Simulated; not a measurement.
Debugging a relaxation of cell and ions of Li₂RhN₂, space group P-3m1 (unnamed code through its Python package).

Script `vcrelax_li2rhn2.py`:
```python
# -*- coding: utf-8 -*-
"""Cell relaxation of Li2RhN2."""

import dft as az
import matplotlib.pyplot as plt
import numpy as np

def edges_and_angles(cell):
    cell = np.asarray(cell)
    a, b, c = np.linalg.norm(cell, axis=1)
    cosines = cell[1] @ cell[2] / (b * c), cell[0] @ cell[2] / (a * c), cell[0] @ cell[1] / (a * b)
    return (a, b, c, *np.degrees(np.arccos(cosines)))

crystal = (
    az.Lattice.from_parameters(3.221463, 3.221463, 5.075966, alpha=90.0, beta=90.0, gamma=120.0)
    .atom("Li", [2 / 3, 1 / 3, 0.35449])
    .atom("Li", [1 / 3, 2 / 3, 0.64551])
    .atom("Rh", [0.0, 0.0, 0.0])
    .atom("N", [2 / 3, 1 / 3, 0.790692])
    .atom("N", [1 / 3, 2 / 3, 0.209308])
)

# shape and ions at fixed volume
setup = (
    crystal.calculation()
    .functional("pbe")
    .basis(510)  # plane waves up to this kinetic energy
    .kpoints(9, 9, 5)  # the mesh must be finer for metals
    .occupations("cold")
    .scf(tolerance=1e-07)
    .relax(force_tolerance=0.005, max_steps=30, steps=0.05, fix_cell=["volume"])
)
steps = []


def follow(event):
    if event["event"] != "relax_step":
        return
    row = event["data"]
    steps.append(row)
    print(f"step {row['step']:3d}  E = {row['lagrangian_ev']:.5f} eV  largest force component = {row['allowed_force_max_ev_ang']:.4f} eV/A  P = {row['pressure_gpa']:.3f} GPa")


res = setup.session().plan(threads=1).execute(on_event=follow)
summary = res.report

first, last = steps[0], steps[-1]
symbols = [site.symbol for site in res.lattice.sites]
print(f"energy gained {first['lagrangian_ev'] - last['lagrangian_ev']:.4f} eV in {len(steps) - 1} steps")
for label, vectors in (("before", first["cell_ang"]), ("after", res.lattice.cell_ang)):
    print(label, "a b c (A) {:.4f} {:.4f} {:.4f}  angles {:.2f} {:.2f} {:.2f}".format(*edges_and_angles(vectors)), f" V = {abs(np.linalg.det(vectors)):.3f} A^3")
print("final stress xx yy zz (GPa, compression positive):", np.round(np.diag(summary["stress_gpa"]), 3) + 0.0)

fig, (top, bottom) = plt.subplots(2, 1, sharex=True, figsize=(4.5, 4))
top.plot([s["lagrangian_ev"] - last["lagrangian_ev"] for s in steps], "o-")
top.set_ylabel("E - E(final) (eV)")
bottom.semilogy([max(s["allowed_force_max_ev_ang"], 1e-6) for s in steps], "s-")
bottom.set(xlabel="step", ylabel="largest force (eV/A)")
fig.tight_layout()
fig.savefig("relax.png", dpi=100)

change = np.array(last["positions_ang"]) @ np.linalg.inv(last["cell_ang"]) - np.array(first["positions_ang"]) @ np.linalg.inv(first["cell_ang"])
moved = np.linalg.norm(change @ np.array(last["cell_ang"]), axis=1)
print("displacement within the cell, strain taken out (A):", " ".join(f"{s}:{d:.3f}" for s, d in zip(symbols, moved)))

n_atoms = len(summary["lattice"]["sites"])
print("F =", round(summary["free_energy_ev"], 4), "eV for", n_atoms, "atoms")
print("E(sigma -> 0) =", round(summary["energy_sigma0_ev"], 4), "eV, TS =", round(summary["entropy_ts_ev"], 5), "eV")
print("closed by", summary["closed_by"], "after", summary["n_iterations"], "iterations")
```

```console
$ python vcrelax_li2rhn2.py
Traceback (most recent call last):
  File "vcrelax_li2rhn2.py", line 31, in <module>
    .relax(force_tolerance=0.005, max_steps=30, steps=0.05, fix_cell=["volume"])
     ~~~~~^^^^^^^^^^^^^^^^^^^^^^^^^^^^^^^^^^^^^^^^^^^^^^^^^^^^^^^^^^^^^^^^^^^^^^
TypeError: RelaxStep.relax() got an unexpected keyword argument 'steps'. Did you mean 'stress'?
$ echo $?
1
```

What is wrong, and how is it mended?

The change:

`vcrelax_li2rhn2.py`:
```python
# -*- coding: utf-8 -*-
"""Cell relaxation of Li2RhN2."""

import dft as az
import matplotlib.pyplot as plt
import numpy as np

def edges_and_angles(cell):
    cell = np.asarray(cell)
    a, b, c = np.linalg.norm(cell, axis=1)
    cosines = cell[1] @ cell[2] / (b * c), cell[0] @ cell[2] / (a * c), cell[0] @ cell[1] / (a * b)
    return (a, b, c, *np.degrees(np.arccos(cosines)))

crystal = (
    az.Lattice.from_parameters(3.221463, 3.221463, 5.075966, alpha=90.0, beta=90.0, gamma=120.0)
    .atom("Li", [2 / 3, 1 / 3, 0.35449])
    .atom("Li", [1 / 3, 2 / 3, 0.64551])
    .atom("Rh", [0.0, 0.0, 0.0])
    .atom("N", [2 / 3, 1 / 3, 0.790692])
    .atom("N", [1 / 3, 2 / 3, 0.209308])
)

# shape and ions at fixed volume
setup = (
    crystal.calculation()
    .functional("pbe")
    .basis(510)  # plane waves up to this kinetic energy
    .kpoints(9, 9, 5)  # the mesh must be finer for metals
    .occupations("cold")
    .scf(tolerance=1e-07)
    .relax(force_tolerance=0.005, max_steps=30, fix_cell=["volume"])
)
steps = []


def follow(event):
    if event["event"] != "relax_step":
        return
    row = event["data"]
    steps.append(row)
    print(f"step {row['step']:3d}  E = {row['lagrangian_ev']:.5f} eV  largest force component = {row['allowed_force_max_ev_ang']:.4f} eV/A  P = {row['pressure_gpa']:.3f} GPa")


res = setup.session().plan(threads=1).execute(on_event=follow)
summary = res.report

first, last = steps[0], steps[-1]
symbols = [site.symbol for site in res.lattice.sites]
print(f"energy gained {first['lagrangian_ev'] - last['lagrangian_ev']:.4f} eV in {len(steps) - 1} steps")
for label, vectors in (("before", first["cell_ang"]), ("after", res.lattice.cell_ang)):
    print(label, "a b c (A) {:.4f} {:.4f} {:.4f}  angles {:.2f} {:.2f} {:.2f}".format(*edges_and_angles(vectors)), f" V = {abs(np.linalg.det(vectors)):.3f} A^3")
print("final stress xx yy zz (GPa, compression positive):", np.round(np.diag(summary["stress_gpa"]), 3) + 0.0)

fig, (top, bottom) = plt.subplots(2, 1, sharex=True, figsize=(4.5, 4))
top.plot([s["lagrangian_ev"] - last["lagrangian_ev"] for s in steps], "o-")
top.set_ylabel("E - E(final) (eV)")
bottom.semilogy([max(s["allowed_force_max_ev_ang"], 1e-6) for s in steps], "s-")
bottom.set(xlabel="step", ylabel="largest force (eV/A)")
fig.tight_layout()
fig.savefig("relax.png", dpi=100)

change = np.array(last["positions_ang"]) @ np.linalg.inv(last["cell_ang"]) - np.array(first["positions_ang"]) @ np.linalg.inv(first["cell_ang"])
moved = np.linalg.norm(change @ np.array(last["cell_ang"]), axis=1)
print("displacement within the cell, strain taken out (A):", " ".join(f"{s}:{d:.3f}" for s, d in zip(symbols, moved)))

n_atoms = len(summary["lattice"]["sites"])
print("F =", round(summary["free_energy_ev"], 4), "eV for", n_atoms, "atoms")
print("E(sigma -> 0) =", round(summary["energy_sigma0_ev"], 4), "eV, TS =", round(summary["entropy_ts_ev"], 5), "eV")
print("closed by", summary["closed_by"], "after", summary["n_iterations"], "iterations")
```

With that change:

```console
$ python vcrelax_li2rhn2.py
DeckWarning: relax.cell: scf.convergence.dr2_threshold = 1e-7 eV (the SCF's general default) is looser than the 5e-10 eV advised for a relaxation that steers and ends on the stress (1e-10 eV for each [...]
step   1  E = -7580.57301 eV  largest force component = 0.0677 eV/A  P = -2.486 GPa
step   2  E = -7580.57482 eV  largest force component = 0.0568 eV/A  P = -2.171 GPa
step   3  E = -7580.57636 eV  largest force component = 0.0071 eV/A  P = -1.516 GPa
step   4  E = -7580.57637 eV  largest force component = 0.0006 eV/A  P = -1.470 GPa
step   5  E = -7580.57637 eV  largest force component = 0.0006 eV/A  P = -1.470 GPa
energy gained 0.0034 eV in 4 steps
before a b c (A) 3.2215 3.2215 5.0760  angles 90.00 90.00 120.00  V = 45.620 A^3
after a b c (A) 3.2061 3.2061 5.1246  angles 90.00 90.00 120.00  V = 45.620 A^3
final stress xx yy zz (GPa, compression positive): [-1.47  -1.47  -1.469]
displacement within the cell, strain taken out (A): Li:0.014 Li:0.014 Rh:0.000 N:0.007 N:0.007
F = -7580.5764 eV for 5 atoms
E(sigma -> 0) = -7580.5766 eV, TS = -0.00078 eV
closed by deck_thresholds after 3 iterations
```
(Warnings from the package without file and line, shortened.)

Caveats:
- Total energies depend on the potentials; only differences at equal settings carry meaning. A total without «per atom» is that of the cell as typed.
- Spin is left out of this run.
- Under cold or Methfessel-Paxton smearing the entropy term is a generalised one and can be negative.
- Part of the cell is held or a pressure is applied, so the end point needn't be the zero-pressure lattice.
- For a metal this k-point mesh is coarse: on a finer one energies can move by several to tens of meV an atom and pressures by half a GPa or more, differences at one mesh by less.
- Energies along a relaxation are free energies. 
- This cell is a computed structure, which may not be the phase found in nature.
- It ran for 16 s on 1 thread of Arm Neoverse V1, on a shared host, peak memory 0.48 GiB.
